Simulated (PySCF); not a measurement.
# How the numerical set-up moves the result for RbAl

Aim: see how much the energy and properties of RbAl depend on the numerical set-up.

Computed with PySCF 2.14.0. Level: method and basis as typed in the scripts.

6 further runs of the same task are left out: 1 for a known fault of the program, 5 that didn't finish.

## (1) Starting geometry

RbAl: 2 atoms, charge 0, spin multiplicity 1.

Bond lengths: Rb1–Al2 3.255 Å.

## (2) The run that the others are compared with

File input.py:

```python
from pyscf import gto, dft

mol = gto.M(
    atom='Rb 0 0 0; Al 0 0 3.255',
    basis='jorge-dzp-dkh',
    charge=0,
    spin=0,
    symmetry=True,
    verbose=4,
)
mf = dft.RKS(mol, xc='pw6b95')
mf = mf.sfx2c1e()
mf.kernel()
mf.analyze()
print('orbital energies (hartree):', mf.mo_energy[..., max(0, mol.nelec[1]-3):mol.nelec[0]+3].round(4))
```

Command:

```sh
OMP_NUM_THREADS=1 python input.py
```

The log of this run is left out.

It gives: E(SCF) = -3225.075933 Eh, 9 cycles, μ = 3.71 D.

The bond length is a typed value, not an optimised one.

## (3) Jorge-dzp (X2C off)

Variant 1 changes basis set: jorge-dzp-dkh → jorge-dzp; spin-free X2C: on → off.

input.py, as its differences from that of step 2:

```diff
@@ -4,3 +4,3 @@
     atom='Rb 0 0 0; Al 0 0 3.255',
-    basis='jorge-dzp-dkh',
+    basis='jorge-dzp',
     charge=0,
@@ -11,3 +11,2 @@
 mf = dft.RKS(mol, xc='pw6b95')
-mf = mf.sfx2c1e()
 mf.kernel()
```

Command:

```sh
OMP_NUM_THREADS=1 python input.py
```

Output:

```text
PySCF version 2.14.0

[INPUT] verbose = 4
[INPUT] num. atoms = 2
[INPUT] num. electrons = 50
[INPUT] charge = 0
[INPUT] spin (= nelec alpha-beta = 2S) = 0
[INPUT] symmetry True subgroup None
[INPUT] Mole.unit = angstrom
[INPUT] Symbol           X                Y                Z      unit          X                Y                Z       unit  Magmom
[INPUT]  1 Rb     0.000000000000   0.000000000000   0.000000000000 AA    0.000000000000   0.000000000000   0.000000000000 Bohr   0.0
[INPUT]  2 Al     0.000000000000   0.000000000000   3.255000000000 AA    0.000000000000   0.000000000000   6.151058535459 Bohr   0.0

nuclear repulsion = 78.1979227196682
point group symmetry = Coov
symmetry origin: [0.         0.         1.59927522]
symmetry axis x: [1. 0. 0.]
symmetry axis y: [0. 1. 0.]
symmetry axis z: [0. 0. 1.]
num. orbitals of irrep A1 = 28
num. orbitals of irrep E1x = 13
num. orbitals of irrep E1y = 13
num. orbitals of irrep E2x = 3
num. orbitals of irrep E2y = 3
number of shells = 28
number of NR pGTOs = 138
number of NR cGTOs = 60
basis = jorge-dzp
ecp = {}

******** <class 'pyscf.dft.rks_symm.SymAdaptedRKS'> ********
method = SymAdaptedRKS
initial guess = minao
damping factor = 0
level_shift factor = 0
DIIS = <class 'pyscf.scf.diis.CDIIS'>
diis_start_cycle = 1
diis_space = 8
diis_damp = 0
SCF conv_tol = 1e-09
SCF conv_tol_grad = None
SCF max_cycles = 50
direct_scf = True
direct_scf_tol = 1e-13
XC library pyscf.dft.libxc version 7.0.0
    S. Lehtola, C. Steigemann, M. J.T. Oliveira, and M. A.L. Marques.,  SoftwareX 7, 1–5 (2018)
XC functionals = pw6b95
    Y. Zhao and D. G. Truhlar.,  J. Phys. Chem. A 109, 5656 (2005)
radial grids:
    Treutler-Ahlrichs [JCP 102, 346 (1995); DOI:10.1063/1.469408] (M4) radial grids

becke partition: Becke, JCP 88, 2547 (1988); DOI:10.1063/1.454033
pruning grids: <function nwchem_prune>
grids dens level: 3
symmetrized grids: True
atomic radii adjust function: <function treutler_atomic_radii_adjust>
small_rho_cutoff = 0
Freeze 0 electrons in irreps []
    50 free electrons in irreps A1 E1x E1y E2x E2y
Set gradient conv threshold to 3.16228e-05
Initial guess from minao.
tot grids = 41096
init E= -3178.9499353251
HOMO (A1) = -0.098265787271559  LUMO (E1y) = -0.0844403116224122  gap/eV = 0.37621
cycle= 1 E= -3183.66632673726  delta_E= -4.72  |g|= 1.32  |ddm|=  1.9
HOMO (A1) = -0.109743856816494  LUMO (E1y) = -0.0601443081988471  gap/eV = 1.34967
cycle= 2 E= -3183.67425140906  delta_E= -0.00792  |g|= 0.145  |ddm|= 0.186
HOMO (A1) = -0.10818687590973  LUMO (E1y) = -0.0572922143231374  gap/eV = 1.38491
cycle= 3 E= -3183.67457645432  delta_E= -0.000325  |g|= 0.0149  |ddm|= 0.0695
HOMO (A1) = -0.10756938641844  LUMO (E1y) = -0.056356106495052  gap/eV = 1.39358
cycle= 4 E= -3183.67459150073  delta_E= -1.5e-05  |g|= 0.00509  |ddm|= 0.03
HOMO (A1) = -0.108389832074604  LUMO (E1y) = -0.0573920850336442  gap/eV = 1.38772
cycle= 5 E= -3183.6746007705  delta_E= -9.27e-06  |g|= 0.00243  |ddm|= 0.0232
HOMO (A1) = -0.108034257905004  LUMO (E1y) = -0.0569239309078533  gap/eV = 1.39078
cycle= 6 E= -3183.67460504627  delta_E= -4.28e-06  |g|= 0.000137  |ddm|= 0.00981
HOMO (A1) = -0.108019644876166  LUMO (E1y) = -0.0569032674162955  gap/eV = 1.39095
cycle= 7 E= -3183.67460505443  delta_E= -8.15e-09  |g|= 6.48e-05  |ddm|= 0.000837
HOMO (A1) = -0.108007243021401  LUMO (E1y) = -0.056885802110699  gap/eV = 1.39109
cycle= 8 E= -3183.67460505892  delta_E= -4.49e-09  |g|= 7.18e-06  |ddm|= 0.000547
HOMO (A1) = -0.10800806762674  LUMO (E1y) = -0.0568869366875013  gap/eV = 1.39108
cycle= 9 E= -3183.67460505902  delta_E= -1.01e-10  |g|= 9.73e-07  |ddm|= 7.68e-05
HOMO (A1) = -0.108008117183481  LUMO (E1y) = -0.0568870559961674  gap/eV = 1.39107
Extra cycle  E= -3183.67460505902  delta_E= -9.09e-13  |g|= 4.66e-07  |ddm|= 1.31e-05
converged SCF energy = -3183.67460505902
**** SCF Summaries ****
Total Energy =                       -3183.674605059019996
Nuclear Repulsion Energy =              78.197922719668213
One-electron Energy =                -4574.180403908633707
Two-electron Energy =                 1312.307876129945271
Two-electron Coulomb Energy =         1432.090923133516299
DFT Exchange-Correlation Energy =     -119.783047003571042
HOMO-LUMO gap [eV] =                     1.391074929720022
Wave-function symmetry id = 0
occupancy for each irrep:     A1  E1x  E1y  E2x  E2y
                              13    5    5    1    1
**** MO energy ****
MO #1 (A1 #1), energy= -544.682001541278 occ= 2
MO #2 (A1 #2), energy= -72.4012386768435 occ= 2
MO #3 (A1 #3), energy= -65.7254477477578 occ= 2
MO #4 (E1x #1), energy= -65.7253678953224 occ= 2
MO #5 (E1y #1), energy= -65.7253678953224 occ= 2
MO #6 (A1 #4), energy= -56.3332601472835 occ= 2
MO #7 (A1 #5), energy= -10.9515349828259 occ= 2
MO #8 (A1 #6), energy= -8.51525739352337 occ= 2
MO #9 (E1x #2), energy= -8.51496262684825 occ= 2
MO #10 (E1y #2), energy= -8.51496262684825 occ= 2
MO #11 (A1 #7), energy= -4.19335814359248 occ= 2
MO #12 (E2x #1), energy= -4.13058337457923 occ= 2
MO #13 (E2y #1), energy= -4.13058337457923 occ= 2
MO #14 (E1x #3), energy= -4.1305130336734 occ= 2
MO #15 (E1y #3), energy= -4.1305130336734 occ= 2
MO #16 (A1 #8), energy= -4.13048573577338 occ= 2
MO #17 (E1x #4), energy= -2.7244553778408 occ= 2
MO #18 (E1y #4), energy= -2.7244553778408 occ= 2
MO #19 (A1 #9), energy= -2.71749334316894 occ= 2
MO #20 (A1 #10), energy= -1.23450032897131 occ= 2
MO #21 (E1x #5), energy= -0.648962108051784 occ= 2
MO #22 (E1y #5), energy= -0.648962108051784 occ= 2
MO #23 (A1 #11), energy= -0.647554461695717 occ= 2
MO #24 (A1 #12), energy= -0.297789078060948 occ= 2
MO #25 (A1 #13), energy= -0.108008117183481 occ= 2
MO #26 (E1x #6), energy= -0.0568870559961674 occ= 0
MO #27 (E1y #6), energy= -0.0568870559961674 occ= 0
MO #28 (A1 #14), energy= -0.0364003276650111 occ= 0
MO #29 (E1x #7), energy= -0.00303837326382705 occ= 0
MO #30 (E1y #7), energy= -0.00303837326382705 occ= 0
MO #31 (A1 #15), energy= 0.00163170649001931 occ= 0
MO #32 (A1 #16), energy= 0.0303897274143344 occ= 0
MO #33 (E1x #8), energy= 0.0394738496976892 occ= 0
MO #34 (E1y #8), energy= 0.0394738496976892 occ= 0
MO #35 (A1 #17), energy= 0.0590144591325612 occ= 0
MO #36 (A1 #18), energy= 0.208800808799538 occ= 0
MO #37 (E1x #9), energy= 0.231060448709687 occ= 0
MO #38 (E1y #9), energy= 0.231060448709687 occ= 0
MO #39 (A1 #19), energy= 0.264317579392086 occ= 0
MO #40 (E1x #10), energy= 0.274948952042507 occ= 0
MO #41 (E1y #10), energy= 0.274948952042507 occ= 0
MO #42 (A1 #20), energy= 0.303266163931411 occ= 0
MO #43 (E2x #2), energy= 0.306882248078219 occ= 0
MO #44 (E2y #2), energy= 0.306882248078219 occ= 0
MO #45 (E2x #3), energy= 0.320844020974845 occ= 0
MO #46 (E2y #3), energy= 0.320844020974845 occ= 0
MO #47 (E1x #11), energy= 0.373800853914993 occ= 0
MO #48 (E1y #11), energy= 0.373800853914993 occ= 0
MO #49 (A1 #21), energy= 0.4586619511257 occ= 0
MO #50 (E1x #12), energy= 1.56944793838599 occ= 0
MO #51 (E1y #12), energy= 1.56944793838599 occ= 0
MO #52 (A1 #22), energy= 1.60586235233654 occ= 0
MO #53 (A1 #23), energy= 9.20514531552897 occ= 0
MO #54 (E1x #13), energy= 21.4097825067776 occ= 0
MO #55 (E1y #13), energy= 21.4097825067776 occ= 0
MO #56 (A1 #24), energy= 21.4678662795147 occ= 0
MO #57 (A1 #25), energy= 65.0674082475098 occ= 0
MO #58 (A1 #26), energy= 65.919950215513 occ= 0
MO #59 (A1 #27), energy= 360.676733481167 occ= 0
MO #60 (A1 #28), energy= 1417.83631230508 occ= 0
 ** Mulliken pop on meta-lowdin orthogonal AOs  **
 ** Mulliken pop  **
pop of  0 Rb 1s           1.99813
pop of  0 Rb 2s           1.99789
pop of  0 Rb 3s           1.99651
pop of  0 Rb 4s           1.99952
pop of  0 Rb 5s           0.71011
pop of  0 Rb 6s           0.00548
pop of  0 Rb 7s           0.00455
pop of  0 Rb 8s           0.00695
pop of  0 Rb 2px          1.99981
pop of  0 Rb 2py          1.99981
pop of  0 Rb 2pz          1.99981
pop of  0 Rb 3px          1.99995
pop of  0 Rb 3py          1.99995
pop of  0 Rb 3pz          1.99987
pop of  0 Rb 4px          1.99968
pop of  0 Rb 4py          1.99968
pop of  0 Rb 4pz          1.99911
pop of  0 Rb 5px          0.00008
pop of  0 Rb 5py          0.00008
pop of  0 Rb 5pz          0.00552
pop of  0 Rb 6px          0.00028
pop of  0 Rb 6py          0.00028
pop of  0 Rb 6pz          0.00098
pop of  0 Rb 7px          0.00006
pop of  0 Rb 7py          0.00006
pop of  0 Rb 7pz          0.00125
pop of  0 Rb 3dxy         1.99999
pop of  0 Rb 3dyz         1.99999
pop of  0 Rb 3dz^2        1.99999
pop of  0 Rb 3dxz         1.99999
pop of  0 Rb 3dx2-y2      1.99999
pop of  0 Rb 4dxy         0.00001
pop of  0 Rb 4dyz         0.00008
pop of  0 Rb 4dz^2        0.00582
pop of  0 Rb 4dxz         0.00008
pop of  0 Rb 4dx2-y2      0.00001
pop of  1 Al 1s           1.99996
pop of  1 Al 2s           1.99980
pop of  1 Al 3s           1.94871
pop of  1 Al 4s           0.00374
pop of  1 Al 5s           0.00048
pop of  1 Al 6s           0.00005
pop of  1 Al 7s           0.00006
pop of  1 Al 2px          1.99988
pop of  1 Al 2py          1.99988
pop of  1 Al 2pz          1.99996
pop of  1 Al 3px          0.00011
pop of  1 Al 3py          0.00011
pop of  1 Al 3pz          1.30491
pop of  1 Al 4px          0.00004
pop of  1 Al 4py          0.00004
pop of  1 Al 4pz          0.00478
pop of  1 Al 5px          0.00000
pop of  1 Al 5py          0.00000
pop of  1 Al 5pz          0.00205
pop of  1 Al 3dxy         0.00000
pop of  1 Al 3dyz         0.00002
pop of  1 Al 3dz^2        0.00402
pop of  1 Al 3dxz         0.00002
pop of  1 Al 3dx2-y2      0.00000
 ** Mulliken atomic charges  **
charge of    0Rb =      0.26864
charge of    1Al =     -0.26864
Dipole moment(X, Y, Z, Debye):  0.00000,  0.00000, -3.93356
orbital energies (hartree): [-0.6476 -0.2978 -0.108  -0.0569 -0.0569 -0.0364]
```

It took 4.1 s on 1 thread of Arm Neoverse V1, shared host.

This run: E(SCF) = -3183.674605 Eh, 9 cycles, μ = 3.93 D.

No relativity is included for the heavy element.

## (4) Crenbl (core potential on, X2C off)

Variant 2 changes basis set: jorge-dzp-dkh → crenbl; core potential: off → on; spin-free X2C: on → off. The core potential changes with it: totals don't compare.

File input.py:

```python
from pyscf import gto, dft

mol = gto.M(
    atom='Rb 0 0 0; Al 0 0 3.255',
    basis='crenbl',
    ecp={'Rb': 'crenbl', 'Al': 'crenbl'},
    charge=0,
    spin=0,
    symmetry=True,
    verbose=4,
)
mf = dft.RKS(mol, xc='pw6b95')
mf.kernel()
mf.mulliken_pop()
mf.dip_moment()
print('orbital energies (hartree):', mf.mo_energy[..., max(0, mol.nelec[1]-3):mol.nelec[0]+3].round(4))
```

Command:

```sh
OMP_NUM_THREADS=1 python input.py
```

Output:

```text
PySCF version 2.14.0

[INPUT] verbose = 4
[INPUT] num. atoms = 2
[INPUT] num. electrons = 12
[INPUT] charge = 0
[INPUT] spin (= nelec alpha-beta = 2S) = 0
[INPUT] symmetry True subgroup None
[INPUT] Mole.unit = angstrom
[INPUT] Symbol           X                Y                Z      unit          X                Y                Z       unit  Magmom
[INPUT]  1 Rb     0.000000000000   0.000000000000   0.000000000000 AA    0.000000000000   0.000000000000   0.000000000000 Bohr   0.0
[INPUT]  2 Al     0.000000000000   0.000000000000   3.255000000000 AA    0.000000000000   0.000000000000   6.151058535459 Bohr   0.0

nuclear repulsion = 4.38948838551152
point group symmetry = Coov
symmetry origin: [0.         0.         1.59927522]
symmetry axis x: [1. 0. 0.]
symmetry axis y: [0. 1. 0.]
symmetry axis z: [0. 0. 1.]
num. orbitals of irrep A1 = 18
num. orbitals of irrep E1x = 9
num. orbitals of irrep E1y = 9
number of shells = 18
number of NR pGTOs = 36
number of NR cGTOs = 36
basis = crenbl
ecp = {'Rb': 'crenbl', 'Al': 'crenbl'}

******** <class 'pyscf.dft.rks_symm.SymAdaptedRKS'> ********
method = SymAdaptedRKS
initial guess = minao
damping factor = 0
level_shift factor = 0
DIIS = <class 'pyscf.scf.diis.CDIIS'>
diis_start_cycle = 1
diis_space = 8
diis_damp = 0
SCF conv_tol = 1e-09
SCF conv_tol_grad = None
SCF max_cycles = 50
direct_scf = True
direct_scf_tol = 1e-13
XC library pyscf.dft.libxc version 7.0.0
    S. Lehtola, C. Steigemann, M. J.T. Oliveira, and M. A.L. Marques.,  SoftwareX 7, 1–5 (2018)
XC functionals = pw6b95
    Y. Zhao and D. G. Truhlar.,  J. Phys. Chem. A 109, 5656 (2005)
radial grids:
    Treutler-Ahlrichs [JCP 102, 346 (1995); DOI:10.1063/1.469408] (M4) radial grids

becke partition: Becke, JCP 88, 2547 (1988); DOI:10.1063/1.454033
pruning grids: <function nwchem_prune>
grids dens level: 3
symmetrized grids: True
atomic radii adjust function: <function treutler_atomic_radii_adjust>
small_rho_cutoff = 0
Freeze 0 electrons in irreps []
    12 free electrons in irreps A1 E1x E1y
Set gradient conv threshold to 3.16228e-05
Initial guess from minao.
tot grids = 41096
init E= -15.5820520596305
HOMO (A1) = -0.139810636907842  LUMO (E1y) = -0.117137409790797  gap/eV = 0.61697
cycle= 1 E= -25.9631314709433  delta_E= -10.4  |g|= 0.223  |ddm|= 13.6
HOMO (A1) = -0.116332706398888  LUMO (E1y) = -0.0724860692617473  gap/eV = 1.19313
cycle= 2 E= -25.9696708377603  delta_E= -0.00654  |g|= 0.114  |ddm|= 2.07
HOMO (A1) = -0.101967738923366  LUMO (E1y) = -0.0476871993498261  gap/eV = 1.47705
cycle= 3 E= -25.9744279558021  delta_E= -0.00476  |g|= 0.0458  |ddm|= 1.08
HOMO (A1) = -0.11387682397386  LUMO (E1y) = -0.0640111851248679  gap/eV = 1.35691
cycle= 4 E= -25.9770560749737  delta_E= -0.00263  |g|= 0.0358  |ddm|= 0.47
HOMO (A1) = -0.224554133460926  LUMO (E1y) = -0.209518100560789  gap/eV = 0.40915
cycle= 5 E= -25.6642639128476  delta_E= 0.313  |g|= 0.185  |ddm|= 26.9
HOMO (A1) = -0.224392689406703  LUMO (E1y) = -0.209385915206862  gap/eV = 0.40836
cycle= 6 E= -25.6642715897002  delta_E= -7.68e-06  |g|= 0.185  |ddm|= 0.00372
HOMO (A1) = -0.226954654185131  LUMO (E1y) = -0.21162497327174  gap/eV = 0.41714
cycle= 7 E= -25.6639562153208  delta_E= 0.000315  |g|= 0.183  |ddm|= 0.0858
HOMO (A1) = -0.225861940004086  LUMO (E1y) = -0.210646687165375  gap/eV = 0.41403
cycle= 8 E= -25.6641035144286  delta_E= -0.000147  |g|= 0.183  |ddm|= 0.0291
HOMO (A1) = -0.221068099605903  LUMO (E1y) = -0.205985480218067  gap/eV = 0.41042
cycle= 9 E= -25.6652595159012  delta_E= -0.00116  |g|= 0.182  |ddm|= 0.175
HOMO (A1) = -0.282122561370719  LUMO (E1y) = -0.260521919851675  gap/eV = 0.58778
cycle= 10 E= -25.6588479350597  delta_E= 0.00641  |g|= 0.191  |ddm|= 1.14
HOMO (E1y) = -0.379339913108537  LUMO (E1y) = -0.379339913108537  gap/eV = 0.00000

WARN: E1x HOMO -0.379339913108537 > system LUMO -0.379339913108537

WARN: E1y LUMO -0.379339913108537 < system HOMO -0.379339913108537

cycle= 11 E= -24.2966761600774  delta_E= 1.36  |g|= 0.269  |ddm|= 7.09
HOMO (E1y) = -0.620351288840119  LUMO (E1y) = -0.620351288840119  gap/eV = 0.00000

WARN: E1x HOMO -0.620351288840119 > system LUMO -0.620351288840119

WARN: E1y LUMO -0.620351288840119 < system HOMO -0.620351288840119

cycle= 12 E= -24.2728477490636  delta_E= 0.0238  |g|= 0.318  |ddm|= 2.24
HOMO (A1) = -0.24155060743302  LUMO (E1y) = -0.20691145488703  gap/eV = 0.94258
cycle= 13 E= -25.8922294660113  delta_E= -1.62  |g|= 0.254  |ddm|= 31.4
HOMO (A1) = -0.16934554825357  LUMO (E1y) = -0.139444704705407  gap/eV = 0.81364
cycle= 14 E= -25.9615483996408  delta_E= -0.0693  |g|= 0.119  |ddm|= 1.42
HOMO (A1) = -0.133452930185339  LUMO (E1y) = -0.0922929346846948  gap/eV = 1.12002
cycle= 15 E= -25.968235839337  delta_E= -0.00669  |g|= 0.077  |ddm|= 0.688
HOMO (A1) = -0.109323430676018  LUMO (E1y) = -0.0613481894744786  gap/eV = 1.30547
cycle= 16 E= -25.9768416134809  delta_E= -0.00861  |g|= 0.0181  |ddm|= 0.495
HOMO (A1) = -0.108719265014241  LUMO (E1y) = -0.0590470427059833  gap/eV = 1.35165
cycle= 17 E= -25.9771944569445  delta_E= -0.000353  |g|= 0.0118  |ddm|= 0.372
HOMO (A1) = -0.111126233478033  LUMO (E1y) = -0.0609012974276161  gap/eV = 1.36669
cycle= 18 E= -25.9774599919993  delta_E= -0.000266  |g|= 0.00544  |ddm|= 0.179
HOMO (A1) = -0.11105448879917  LUMO (E1y) = -0.0593940659001972  gap/eV = 1.40575
cycle= 19 E= -25.977487885127  delta_E= -2.79e-05  |g|= 0.018  |ddm|= 0.0512
HOMO (A1) = -0.110956706990708  LUMO (E1y) = -0.0594213302819038  gap/eV = 1.40235
cycle= 20 E= -25.9774870065389  delta_E= 8.79e-07  |g|= 0.00328  |ddm|= 0.0054
HOMO (A1) = -0.11077131068808  LUMO (E1y) = -0.059020153676259  gap/eV = 1.40822
cycle= 21 E= -25.9774883834019  delta_E= -1.38e-06  |g|= 0.00039  |ddm|= 0.0125
HOMO (A1) = -0.110793059584656  LUMO (E1y) = -0.0591497358368084  gap/eV = 1.40529
cycle= 22 E= -25.9774887997867  delta_E= -4.16e-07  |g|= 7.79e-05  |ddm|= 0.00853
HOMO (A1) = -0.110776139441658  LUMO (E1y) = -0.0591465787241637  gap/eV = 1.40491
cycle= 23 E= -25.9774888114701  delta_E= -1.17e-08  |g|= 3.23e-05  |ddm|= 0.00144
HOMO (A1) = -0.11077680062254  LUMO (E1y) = -0.0591438704443703  gap/eV = 1.40500
cycle= 24 E= -25.9774888112508  delta_E= 2.19e-10  |g|= 3.06e-05  |ddm|= 6.19e-05
HOMO (A1) = -0.110777493858683  LUMO (E1y) = -0.0591347127112299  gap/eV = 1.40527
Extra cycle  E= -25.9774888197662  delta_E= -8.52e-09  |g|= 8.38e-05  |ddm|= 0.00106
converged SCF energy = -25.9774888197662
 ** Mulliken pop  **
pop of  0 Rb 4s          -1.62329
pop of  0 Rb 5s           2.18903
pop of  0 Rb 6s           1.42471
pop of  0 Rb 7s           0.75741
pop of  0 Rb 8s           0.00304
pop of  0 Rb 4px         -0.05012
pop of  0 Rb 4py         -0.05012
pop of  0 Rb 4pz         -0.05055
pop of  0 Rb 5px          1.16946
pop of  0 Rb 5py          1.16946
pop of  0 Rb 5pz          1.17615
pop of  0 Rb 6px          0.86393
pop of  0 Rb 6py          0.86393
pop of  0 Rb 6pz          0.85962
pop of  0 Rb 7px          0.01954
pop of  0 Rb 7py          0.01954
pop of  0 Rb 7pz         -0.00529
pop of  0 Rb 8px         -0.00278
pop of  0 Rb 8py         -0.00278
pop of  0 Rb 8pz          0.02397
pop of  1 Al 3s          -0.00004
pop of  1 Al 4s          -0.15229
pop of  1 Al 5s           1.40458
pop of  1 Al 6s           0.77980
pop of  1 Al 3px          0.00000
pop of  1 Al 3py          0.00000
pop of  1 Al 3pz         -0.00047
pop of  1 Al 4px         -0.00000
pop of  1 Al 4py         -0.00000
pop of  1 Al 4pz         -0.00402
pop of  1 Al 5px          0.00011
pop of  1 Al 5py          0.00011
pop of  1 Al 5pz          0.51475
pop of  1 Al 6px         -0.00014
pop of  1 Al 6py         -0.00014
pop of  1 Al 6pz          0.70288
 ** Mulliken atomic charges  **
charge of    0Rb =      0.24512
charge of    1Al =     -0.24512
Dipole moment(X, Y, Z, Debye):  0.00000,  0.00000, -3.74302
orbital energies (hartree): [-0.6424 -0.3025 -0.1108 -0.0591 -0.0591 -0.0368]
```

Run time: 3.5 s. Hardware: 1 thread of Arm Neoverse V1, shared host.

Result: E(SCF) = -25.977489 Eh, μ = 3.74 D.

(Continued in part 2 of 2.)
